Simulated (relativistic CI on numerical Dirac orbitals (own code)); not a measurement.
# Rf IV (Rf³⁺): levels and lines, part 2 of 2

The task is the spectrum of Rf³⁺: levels, purity of their labels, lifetimes and lines; further runs change one setting each.

Calculated with an in-house relativistic CI code, version 4; Dirac-Coulomb-Breit CI, KLI orbitals optimised for each configuration. The steps go on from the part before.

### Step 4. Correlation estimate lda-sx

Settings of the run:

```ini
atom Rf  Z=104  charge=3  electrons=101
nucleus A=267  rms_radius_fm=5.9532
hamiltonian dirac-coulomb  breit=on  qed=on  c_scale=1
orbitals kli  potential=per-configuration
slater_scale 0.85
correlation lda-sx
mixing on
configurations
  [Rn] 5f14 7s
  [Rn] 5f14 6d
  [Rn] 5f14 7p
  [Rn] 5f14 7d
  [Rn] 5f14 7f
  [Rn] 5f14 8s
  [Rn] 5f14 6f
  [Rn] 5f14 8p
  [Rn] 5f13 6d 7s
  [Rn] 5f13 7s2
  [Rn] 5f14 9s
  [Rn] 5f14 8d
  [Rn] 5f14 9p
  [Rn] 5f14 5g
  [Rn] 5f14 10s
  [Rn] 5f14 9d
  [Rn] 5f13 5g 7s
  [Rn] 5f13 7s 7p
  [Rn] 5f13 7s 7d
  [Rn] 5f13 6f 7s
end
```

Results of the run:

```text
{
  "status": "converged",
  "levels [i, E_cm, J2, conf, term, w_term, w_jj]": [
    [0, 0, 3, "5f14 6d", "2D", 0.9998, 0.9998],
    [1, 6.9936945, 1, "5f14 7s", "2S", 0.9982, 0.9982],
    [2, 7469.3686, 5, "5f14 6d", "2D", 0.9999, 0.9999],
    [3, 50870.137, 1, "5f14 7p", "2P*", 0.9911, 0.9911],
    [4, 73126.049, 3, "5f14 7p", "2P*", 0.9932, 0.9932],
    [5, 125771.8, 1, "5f14 8s", "2S", 0.9998, 0.9998],
    [6, 130947.36, 5, "5f13 7s 6d", "4P*", 0.8313, 0.8752],
    [7, 132317.04, 3, "5f14 7d", "2D", 0.9998, 0.9998],
    [8, 134939.22, 5, "5f14 7d", "2D", 1, 1],
    [9, 135344.54, 3, "5f13 7s 6d", "2P*", 0.4407, 0.9023],
    [10, 136223.31, 9, "5f13 7s 6d", "2H*", 0.5982, 0.9708],
    [11, 137618.38, 11, "5f13 7s 6d", "4H*", 0.6056, 0.8517],
    [12, 139408.9, 7, "5f13 7s 6d", "4D*", 0.4841, 0.9331],
    [13, 141077.62, 5, "5f13 7s 6d", "4F*", 0.3082, 0.8539],
    [14, 142253.81, 9, "5f13 7s 6d", "4F*", 0.4759, 0.8525],
    [15, 142654.58, 7, "5f14 6f", "2F*", 0.3967, 0.5576],
    "... 70 more rows left out ..."
  ],
  "n_levels_all": 233,
  "total_energy [Ha]": -38600.038211,
  "configurations [conf, odd, states, E_av_cm, breit_Ha, qed_Ha, corr_Ha]": [
    ["5f14 7s", 0, 2, 542.777, 59.49, 42.8, -11.17],
    ["5f14 6d", 0, 10, 4500.98, 59.49, 42.8, -11.18],
    ["5f14 7p", 1, 6, 66553.7, 59.49, 42.8, -11.16],
    ["5f14 7d", 0, 10, 133887, 59.49, 42.8, -11.14],
    ["5f14 7f", 1, 14, 183705, 59.49, 42.8, -11.14],
    ["5f14 8s", 0, 2, 125770, 59.49, 42.8, -11.14],
    ["5f14 6f", 1, 14, 142857, 59.49, 42.8, -11.15],
    ["5f14 8p", 1, 6, 150713, 59.49, 42.8, -11.14],
    ["5f13 7s 6d", 1, 280, 156410, 59.5, 42.8, -11.15],
    ["5f13 7s2", 1, 14, 165923, 59.5, 42.81, -11.15],
    ["5f14 9s", 0, 2, 175533, 59.49, 42.8, -11.14],
    ["5f14 8d", 0, 10, 179954, 59.49, 42.8, -11.14],
    ["5f14 9p", 1, 6, 187887, 59.49, 42.8, -11.14],
    ["5f14 5g", 0, 18, 183452, 59.49, 42.8, -11.14],
    "... 6 more rows left out ..."
  ]
}
```

Run time: 2.8 s. Hardware: 1 thread of Arm Neoverse V2, shared host.

How the levels moved (cm⁻¹, from the main run's lowest level):

```tsv
level	main run	shift
6d 2D3/2	129.3	-136.3
6d 2D5/2	7599.3	-136.9
7p 2P°1/2	49419	+1444.1
7p 2P°3/2	71673	+1445.8
8s 2S1/2	121891	+3873.5
7d 2D3/2	128153	+4157.5
7d 2D5/2	130774	+4158.0
5f13 7s 6d 4P°5/2	131059	-118.9
5f13 7s 6d [5f7/2^7 7s 6d3/2] J=3/2°	135456	-118.3
5f13 7s 6d [5f7/2^7 7s 6d3/2] J=9/2°	136337	-120.8
5f13 7s 6d [5f7/2^7 7s 6d3/2] J=11/2°	137732	-120.5
5f13 7s 6d [5f7/2^7 7s 6d3/2] J=7/2°	139455	-53.1
```

### Step 5. Without configuration mixing

Changes to the settings of step 4:

```diff
@@ -5,4 +5,4 @@
 slater_scale 0.85
-correlation lda-sx
-mixing on
+correlation p86
+mixing off
 configurations
```

Results of the run:

```text
{
  "status": "converged",
  "levels [i, E_cm, J2, conf, term, w_term, w_jj]": [
    [0, 0, 3, "5f14 6d", "2D", 1, 1],
    [1, 377.64827, 1, "5f14 7s", "2S", 1, 1],
    [2, 7450.1197, 5, "5f14 6d", "2D", 1, 1],
    [3, 50389.913, 1, "5f14 7p", "2P*", 1, 1],
    [4, 72199.423, 3, "5f14 7p", "2P*", 1, 1],
    [5, 121727.48, 1, "5f14 8s", "2S", 1, 1],
    [6, 127980.53, 3, "5f14 7d", "2D", 1, 1],
    [7, 130613.95, 5, "5f14 7d", "2D", 1, 1],
    [8, 131086.36, 5, "5f13 7s 6d", "4P*", 0.8287, 0.8791],
    [9, 135506.46, 3, "5f13 7s 6d", "2P*", 0.434, 0.9057],
    [10, 136228.09, 9, "5f13 7s 6d", "2H*", 0.5983, 0.9714],
    [11, 137643.56, 11, "5f13 7s 6d", "4H*", 0.605, 0.8525],
    "... 74 more rows left out ..."
  ],
  "n_levels_all": 233,
  "total_energy [Ha]": -38596.45971,
  "configurations [conf, odd, states, E_av_cm, breit_Ha, qed_Ha, corr_Ha]": [
    ["5f14 7s", 0, 2, 377.648, 59.49, 42.8, -7.592],
    ["5f14 6d", 0, 10, 4470.07, 59.49, 42.8, -7.605],
    ["5f14 7p", 1, 6, 64929.6, 59.49, 42.8, -7.587],
    ["5f14 7d", 0, 10, 129561, 59.49, 42.8, -7.586],
    ["5f14 7f", 1, 14, 180185, 59.49, 42.8, -7.578],
    ["5f14 8s", 0, 2, 121727, 59.49, 42.8, -7.584],
    ["5f14 6f", 1, 14, 139795, 59.49, 42.8, -7.583],
    ["5f14 8p", 1, 6, 146973, 59.49, 42.8, -7.581],
    ["5f13 7s 6d", 1, 280, 156364, 59.5, 42.8, -7.577],
    ["5f13 7s2", 1, 14, 165711, 59.5, 42.81, -7.568],
    ["5f14 9s", 0, 2, 171097, 59.49, 42.8, -7.58],
    ["5f14 8d", 0, 10, 175831, 59.49, 42.8, -7.579],
    ["5f14 9p", 1, 6, 183785, 59.49, 42.8, -7.578],
    ["5f14 5g", 0, 18, 181440, 59.49, 42.8, -7.568],
    "... 6 more rows left out ..."
  ]
}
```

Wall time 2.7 s (1 thread of Arm Neoverse V2, shared host).

How the levels moved (cm⁻¹, from the main run's lowest level):

```tsv
level	main run	shift
6d 2D3/2	129.3	-507.0
6d 2D5/2	7599.3	-526.8
7p 2P°1/2	49419	+593.2
7p 2P°3/2	71673	+148.5
8s 2S1/2	121891	-541.5
7d 2D3/2	128153	-549.7
7d 2D5/2	130774	-538.0
5f13 7s 6d 4P°5/2	131059	-350.6
5f13 7s 6d [5f7/2^7 7s 6d3/2] J=3/2°	135456	-327.1
5f13 7s 6d [5f7/2^7 7s 6d3/2] J=9/2°	136337	-486.7
5f13 7s 6d [5f7/2^7 7s 6d3/2] J=11/2°	137732	-466.0
5f13 7s 6d [5f7/2^7 7s 6d3/2] J=7/2°	139455	-433.3
```

### Step 6. Without QED terms

Changes to the settings of step 5:

```diff
@@ -2,3 +2,3 @@
 nucleus A=267  rms_radius_fm=5.9532
-hamiltonian dirac-coulomb  breit=on  qed=on  c_scale=1
+hamiltonian dirac-coulomb  breit=on  qed=off  c_scale=1
 orbitals kli  potential=per-configuration
@@ -6,3 +6,3 @@
 correlation p86
-mixing off
+mixing on
 configurations
```

Results of the run:

```text
{
  "status": "converged",
  "levels [i, E_cm, J2, conf, term, w_term, w_jj]": [
    [0, 0, 1, "5f14 7s", "2S", 0.9983, 0.9983],
    [1, 503.18593, 3, "5f14 6d", "2D", 0.9998, 0.9998],
    [2, 7951.8795, 5, "5f14 6d", "2D", 0.9999, 0.9999],
    [3, 49678.112, 1, "5f14 7p", "2P*", 0.9913, 0.9913],
    [4, 71938.667, 3, "5f14 7p", "2P*", 0.9933, 0.9933],
    [5, 122078.45, 1, "5f14 8s", "2S", 0.9998, 0.9998],
    [6, 128465.55, 3, "5f14 7d", "2D", 0.9998, 0.9998],
    [7, 130760.51, 5, "5f13 7s 6d", "4P*", 0.8317, 0.8748],
    [8, 131082.14, 5, "5f14 7d", "2D", 1, 1],
    [9, 135157.36, 3, "5f13 7s 6d", "2P*", 0.4405, 0.9016],
    [10, 136041.4, 9, "5f13 7s 6d", "2H*", 0.5981, 0.9707],
    [11, 137433.17, 11, "5f13 7s 6d", "4H*", 0.606, 0.8512],
    "... 74 more rows left out ..."
  ],
  "n_levels_all": 233,
  "total_energy [Ha]": -38639.262372,
  "configurations [conf, odd, states, E_av_cm, breit_Ha, qed_Ha, corr_Ha]": [
    ["5f14 7s", 0, 2, 531.035, 59.49, 42.8, -7.592],
    ["5f14 6d", 0, 10, 4991.98, 59.49, 42.8, -7.605],
    ["5f14 7p", 1, 6, 65357.7, 59.49, 42.8, -7.587],
    ["5f14 7d", 0, 10, 130032, 59.49, 42.8, -7.586],
    ["5f14 7f", 1, 14, 180650, 59.49, 42.8, -7.578],
    ["5f14 8s", 0, 2, 122080, 59.49, 42.8, -7.584],
    ["5f14 6f", 1, 14, 140262, 59.49, 42.8, -7.583],
    ["5f14 8p", 1, 6, 147418, 59.49, 42.8, -7.581],
    ["5f13 7s 6d", 1, 280, 156181, 59.5, 42.8, -7.577],
    ["5f13 7s2", 1, 14, 165123, 59.5, 42.81, -7.568],
    ["5f14 9s", 0, 2, 171509, 59.49, 42.8, -7.58],
    ["5f14 8d", 0, 10, 176296, 59.49, 42.8, -7.579],
    ["5f14 9p", 1, 6, 184236, 59.49, 42.8, -7.578],
    ["5f14 5g", 0, 18, 181899, 59.49, 42.8, -7.568],
    "... 6 more rows left out ..."
  ],
  "ionisation_energy [eV]": 31.2015
}
```

It took 2.5 s on 1 thread of Arm Neoverse V2, shared host.

Shifts of the excitation energies against the main run, counted from its lowest level (cm⁻¹):

```tsv
level	main run	shift
6d 2D3/2	129.3	+373.9
6d 2D5/2	7599.3	+352.6
7p 2P°1/2	49419	+259.0
7p 2P°3/2	71673	+265.4
8s 2S1/2	121891	+187.1
7d 2D3/2	128153	+313.0
7d 2D5/2	130774	+307.9
5f13 7s 6d 4P°5/2	131059	-298.8
5f13 7s 6d [5f7/2^7 7s 6d3/2] J=3/2°	135456	-298.5
5f13 7s 6d [5f7/2^7 7s 6d3/2] J=9/2°	136337	-295.8
5f13 7s 6d [5f7/2^7 7s 6d3/2] J=11/2°	137732	-298.8
5f13 7s 6d [5f7/2^7 7s 6d3/2] J=7/2°	139455	-253.9
```

### Step 7. What each setting moved

The summary covers parts 1 to 2.

| run | time | mean size of shift, levels followed (cm⁻¹) | lowest level | ionisation energy (eV) |
| --- | --- | --- | --- | --- |
| main run | 2.7 s | 0 | 7s 2S1/2 | 31.164 |
| Slater integrals scaled by 1 | 2.7 s | 562 | 7s 2S1/2 | 31.164 |
| correlation estimate lda-sx | 2.8 s | 1324 | 6d 2D3/2 | - |
| without configuration mixing | 2.7 s | 456 | 6d 2D3/2 | - |
| without QED terms | 2.5 s | 292 | 7s 2S1/2 | 31.201 |

The tabulated theoretical ionisation energy (NIST) is 31.87 eV.

### Step 8. What came out

```
                                                                       quantity                                   value
                                                                   lowest level                                7s 2S1/2
                                                               first excitation                    6d 2D3/2, 129.3 cm⁻¹
                                               lowest level of the other parity                   7p 2P°1/2, 49419 cm⁻¹
                                                            levels in the model                                     233
fastest E1 line (by rate) to the lowest level among the lowest 86 of 233 levels  57.17 nm, from 5f13 7s 6d 2P°3/2 (iii)
                                                              ionisation energy                               31.164 eV
                                ionisation energy, tabulated theoretical (NIST)                                31.87 eV
```

**Reading.** The lowest level is 7s 2S1/2, 100 % pure in LS and 100 % in jj coupling; over the low levels the means are 85 and 95 %, so jj coupling describes them better. Against the tabulated theoretical ionisation energy the result lies 2.2 % low. Of the changes tried, the run «correlation estimate lda-sx» moves the low levels most, by 1324 cm⁻¹ on average. In a near-neutral ion this small CI can misplace whole configurations by 10,000 cm⁻¹ or more, above all where the count of f electrons changes. Lifetimes count radiative decay inside the model alone.
